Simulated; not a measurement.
# Ca: energies, forces and stress near the listed structure, part 2 of 2

How do energy, forces, pressure and gap of Ca change under moves of single atoms, further strains and shifts, swapped elements, distortions that keep the symmetry, other functionals? Each case is one self-consistent run.

DFT PBE, scalar-relativistic, plane waves, PAW. The steps go on from the part before.

### Step 7. A change within the space group

What differs from the listed cell: strain xx, yy, zz, yz, xz, xy = +1.4, +1.4, +2.9, +0.0, +0.0, +0.0 %.

Contents of input.yaml:

```yaml
crystal:
  lattice:
    - [-2.2364526571, 2.2364526571, 2.260175479]
    - [2.2364526571, -2.2364526571, 2.260175479]
    - [2.2364526571, 2.2364526571, -2.260175479]
  atoms:
    - { symbol: Ca, position: [0.5, 0.5, 0.0] }
basis:
  ecutwfc: 420
kpoints:
  mp_grid: { grid: [14, 14, 14] }
hamiltonian:
  xc: pbe
scf:
  occupations: { method: gaussian, width: 0.1 }
output:
  forces: true
  stress: true
  eigenvalues: true
```

Standard output, cut to the lines that bear on the results:

```text
Warning: RAYON_NUM_THREADS=1 ignored (pool sized by the plan → 1); use --threads N
[...]
Pseudopotentials: kind: paw
Pseudopotential: Ca, paw, valence charge 10, recommended cutoff 420 eV (normal), Ca.paw
Functional definition: PBE
[...]
Crystal: 1 atoms, lattice volume = 45.219 Å³
Basis set: ecut = 420 eV, 919 PW (Γ), exchange–correlation on 54×54×54 points (8 copies of the dense FFT grid, shifted against one another)
Bands: 9, of which v1, the nominal top of the filled ones, is band 5 counted from 1 (4 counted from 0)
Symmetry: 16 space group operations
Space group: I4/mmm (ITA 139), of the structure as read, at distance tolerance 3.6e-5 Å
k-points: 244 of 2744
[...]
SCF iter   1: F=—  HF=-1816.836700 eV  |F-HF|=—  |Δ(HF+E_count)|=         —  Δρ=1.02e-3  dr2=7.00e-4  ethr=1.77e-3  ⟨swp⟩=6.0  Hψ=18129  notcnv=0
[...]
SCF iter   6: F=-1816.836708 eV  HF=-1816.836708 eV  |F-HF|=1.81e-10  |Δ(HF+E_count)|=   4.49e-9  Δρ=6.15e-7  dr2=9.12e-11  ethr=2.48e-10  ⟨swp⟩=2.0  Hψ=7025  notcnv=0
[...]
SCF converged after 6 iterations
Free energy (F): -1816.836708 eV
[...]
E sigma→0 (E₀):  -1816.832472 eV
Entropy (-TS):   -0.008473 eV (-8.473 meV/atom)
Fermi energy:    4.530968 eV
[...]
--- Forces (eV/Å), atoms counted from 1 ---
  atom   1  Ca     0.00000000     0.00000000     0.00000000
[...]
--- Stress (GPa, compression-positive) ---
       -1.060996      -0.000000       0.000000
       -0.000000      -1.060996       0.000000
        0.000000       0.000000      -1.031556
  P = ⅓ Tr σ = -1.0512 GPa (-10.512 kbar)
--- Band table (eV; the first three rows and the last of 244) ---
  k-point 0: bands = ["-37.7190", "-18.6404", "-18.6404", "-18.6390", "0.5836", "6.6986", "6.6986", "6.7421", "7.6655"]
[...]
```

It took 4.7 s on 1 thread of an x86-64 CPU, shared host; peak memory 0.44 GiB.

### Step 8. One element swapped, cell strained: Ca → Mg, first probe

What differs from the listed cell: Mg takes all sites of Ca, and lengths are scaled by 0.881 as a first guess of the size; strain xx, yy, zz, yz, xz, xy = -0.5, -0.5, +5.5, +0.0, +0.0, +0.0 %.

Contents of input.yaml:

```yaml
crystal:
  lattice:
    - [-1.9331114365, 1.9331114365, 2.0411876447]
    - [1.9331114365, -1.9331114365, 2.0411876447]
    - [1.9331114365, 1.9331114365, -2.0411876447]
  atoms:
    - { symbol: Mg, position: [0.5, 0.5, 0.0] }
basis:
  ecutwfc: 420
kpoints:
  mp_grid: { grid: [6, 6, 6] }
hamiltonian:
  xc: pbe
scf:
  occupations: { method: gaussian, width: 0.1 }
output:
  forces: true
  stress: true
  eigenvalues: true
```

Standard output, cut to the lines that bear on the results:

```text
Warning: RAYON_NUM_THREADS=1 ignored (pool sized by the plan → 1); use --threads N
[...]
[... 3 set-up lines as earlier in the session ...]
[...]
Crystal: 1 atoms, lattice volume = 30.511 Å³
Basis set: ecut = 420 eV, 595 PW (Γ), exchange–correlation on 48×48×48 points (8 copies of the dense FFT grid, shifted against one another)
Bands: 9, of which v1, the nominal top of the filled ones, is band 5 counted from 1 (4 counted from 0)
[... 2 set-up lines as earlier in the session ...]
k-points: 30 of 216
[...]
SCF iter   1: F=—  HF=-1923.608002 eV  |F-HF|=—  |Δ(HF+E_count)|=         —  Δρ=6.35e-4  dr2=1.23e-4  ethr=1.77e-3  ⟨swp⟩=5.6  Hψ=1890  notcnv=0
[...]
SCF iter   6: F=-1923.607995 eV  HF=-1923.607995 eV  |F-HF|=2.96e-12  |Δ(HF+E_count)|=  8.75e-11  Δρ=1.28e-7  dr2=2.69e-12  ethr=1.00e-12  ⟨swp⟩=1.3  Hψ=840  notcnv=0
[...]
SCF converged after 6 iterations
Free energy (F): -1923.607995 eV
[...]
E sigma→0 (E₀):  -1923.606228 eV
Entropy (-TS):   -0.003534 eV (-3.534 meV/atom)
Fermi energy:    3.629314 eV
[...]
--- Forces (eV/Å), atoms counted from 1 ---
  atom   1  Mg     0.00000000     0.00000000    -0.00000000
[...]
--- Stress (GPa, compression-positive) ---
       -4.930604       0.000000       0.000000
        0.000000      -4.930604       0.000000
        0.000000       0.000000      -6.815371
  P = ⅓ Tr σ = -5.5589 GPa (-55.589 kbar)
--- Band table (eV; the first three rows and the last of 30) ---
  k-point 0: bands = ["-72.8610", "-39.6138", "-39.6094", "-39.6094", "-2.2106", "14.5517", "14.5517", "15.1113", "15.3662"]
[...]
```

Wall time 0.77 s (1 thread of an x86-64 CPU, shared host); peak memory 0.32 GiB.

### Step 9. Substitution of an element, cell strained: Ca → Mg

input.yaml: that of step 8 with these lines changed.

```diff
@@ -10,3 +10,3 @@
 kpoints:
-  mp_grid: { grid: [6, 6, 6] }
+  mp_grid: { grid: [16, 16, 16] }
 hamiltonian:
```

Standard output, cut to the lines that bear on the results:

```text
Warning: RAYON_NUM_THREADS=1 ignored (pool sized by the plan → 1); use --threads N
[...]
[... 3 set-up lines as earlier in the session ...]
[...]
Crystal: 1 atoms, lattice volume = 30.511 Å³
Basis set: ecut = 420 eV, 595 PW (Γ), exchange–correlation on 48×48×48 points (8 copies of the dense FFT grid, shifted against one another)
Bands: 9, of which v1, the nominal top of the filled ones, is band 5 counted from 1 (4 counted from 0)
[... 2 set-up lines as earlier in the session ...]
k-points: 349 of 4096
[...]
SCF iter   1: F=—  HF=-1923.609647 eV  |F-HF|=—  |Δ(HF+E_count)|=         —  Δρ=6.60e-4  dr2=1.53e-4  ethr=1.77e-3  ⟨swp⟩=5.6  Hψ=22116  notcnv=0
[...]
SCF iter   6: F=-1923.609644 eV  HF=-1923.609644 eV  |F-HF|=2.63e-10  |Δ(HF+E_count)|=   3.74e-9  Δρ=1.04e-6  dr2=1.34e-10  ethr=3.00e-11  ⟨swp⟩=1.4  Hψ=9603  notcnv=0
[...]
SCF converged after 6 iterations
Free energy (F): -1923.609644 eV
[...]
E sigma→0 (E₀):  -1923.608662 eV
Entropy (-TS):   -0.001964 eV (-1.964 meV/atom)
Fermi energy:    3.607260 eV
[...]
--- Forces (eV/Å), atoms counted from 1 ---
  atom   1  Mg     0.00000000     0.00000000     0.00000000
[...]
--- Stress (GPa, compression-positive) ---
       -5.535224       0.000000       0.000000
        0.000000      -5.535224      -0.000000
        0.000000      -0.000000      -5.368546
  P = ⅓ Tr σ = -5.4797 GPa (-54.797 kbar)
--- Band table (eV; the first three rows and the last of 349) ---
  k-point 0: bands = ["-72.8537", "-39.6054", "-39.6027", "-39.6027", "-2.2102", "14.5518", "14.5518", "15.1117", "15.3675"]
[...]
```

Wall time 4.8 s (1 thread of an x86-64 CPU, shared host); peak memory 0.43 GiB.

### Step 10. A change within the space group

Against the listed cell: strain xx, yy, zz, yz, xz, xy = +0.4, +0.4, -8.6, +0.0, +0.0, +0.0 %.

Contents of input.yaml:

```yaml
crystal:
  lattice:
    - [-2.2149739613, 2.2149739613, 2.0081932657]
    - [2.2149739613, -2.2149739613, 2.0081932657]
    - [2.2149739613, 2.2149739613, -2.0081932657]
  atoms:
    - { symbol: Ca, position: [0.5, 0.5, 0.0] }
basis:
  ecutwfc: 420
kpoints:
  mp_grid: { grid: [14, 14, 14] }
hamiltonian:
  xc: pbe
scf:
  occupations: { method: gaussian, width: 0.1 }
output:
  forces: true
  stress: true
  eigenvalues: true
```

Standard output, cut to the lines that bear on the results:

```text
Warning: RAYON_NUM_THREADS=1 ignored (pool sized by the plan → 1); use --threads N
[...]
[... 3 set-up lines as earlier in the session ...]
[...]
Crystal: 1 atoms, lattice volume = 39.410 Å³
Basis set: ecut = 420 eV, 759 PW (Γ), exchange–correlation on 50×50×50 points (8 copies of the dense FFT grid, shifted against one another)
Bands: 9, of which v1, the nominal top of the filled ones, is band 5 counted from 1 (4 counted from 0)
[... 1 set-up line as earlier in the session ...]
Space group: I4/mmm (ITA 139), of the structure as read, at distance tolerance 3.4e-5 Å
k-points: 244 of 2744
[...]
SCF iter   1: F=—  HF=-1816.837546 eV  |F-HF|=—  |Δ(HF+E_count)|=         —  Δρ=1.77e-3  dr2=1.99e-3  ethr=1.77e-3  ⟨swp⟩=6.0  Hψ=18244  notcnv=0
[...]
SCF iter   6: F=-1816.837351 eV  HF=-1816.837351 eV  |F-HF|=3.96e-10  |Δ(HF+E_count)|=   1.49e-8  Δρ=1.87e-6  dr2=1.83e-9  ethr=1.94e-10  ⟨swp⟩=1.9  Hψ=6870  notcnv=0
[...]
SCF converged after 6 iterations
Free energy (F): -1816.837351 eV
[...]
E sigma→0 (E₀):  -1816.834407 eV
Entropy (-TS):   -0.005889 eV (-5.889 meV/atom)
Fermi energy:    5.474859 eV
[...]
--- Forces (eV/Å), atoms counted from 1 ---
  atom   1  Ca     0.00000000     0.00000000    -0.00000000
[...]
--- Stress (GPa, compression-positive) ---
        1.161444      -0.000000       0.000000
       -0.000000       1.161444      -0.000000
       -0.000000       0.000000       1.462102
  P = ⅓ Tr σ = 1.2617 GPa (12.617 kbar)
--- Band table (eV; the first three rows and the last of 244) ---
  k-point 0: bands = ["-36.4307", "-17.3492", "-17.3282", "-17.3282", "1.2975", "7.5650", "8.0688", "8.0688", "8.6384"]
[...]
```

It took 4 s on 1 thread of an x86-64 CPU, shared host; peak memory 0.42 GiB.

### Step 11. Summary of results

What follows sums up all 2 parts.

| step | case | energy (meV/atom) | pressure (GPa) | largest force (eV/Å) | gap on the mesh (eV) |
| --- | --- | --- | --- | --- | --- |
| 3 | substitution of an element, cell strained: Ca → Mg | n/a | -5.5 | 0.00 | 0.00 |
| 4 | a distortion that keeps the symmetry | +0.0 | -2.0 | 0.00 | 0.00 |
| 5 | one atom moved | -47.7 | -0.2 | 0.00 | 0.00 |
| 6 | functional and cell changed: r2SCAN | n/a | 1.0 | 0.00 | 0.00 |
| 7 | a change within the space group | -38.8* | -1.1 | 0.00 | 0.00 |
| 9 | substitution of an element, cell strained: Ca → Mg | n/a | -5.5 | 0.00 | 0.00 |
| 10 | a change within the space group | -40.7* | 1.3 | 0.00 | 0.00 |

Energies are counted from step 4, with the smearing taken to zero; a star marks another k mesh, which can shift energies by itself, so starred rows don't rank against the others. Other atoms or functionals have another zero of energy (n/a). A gap of 0.00 means none on the mesh at this level.

What this shows: With one atom in the cell, moving it shifts the whole crystal, so no force arises from that. The distorted cells of the listed formula and level show no gap on the mesh.
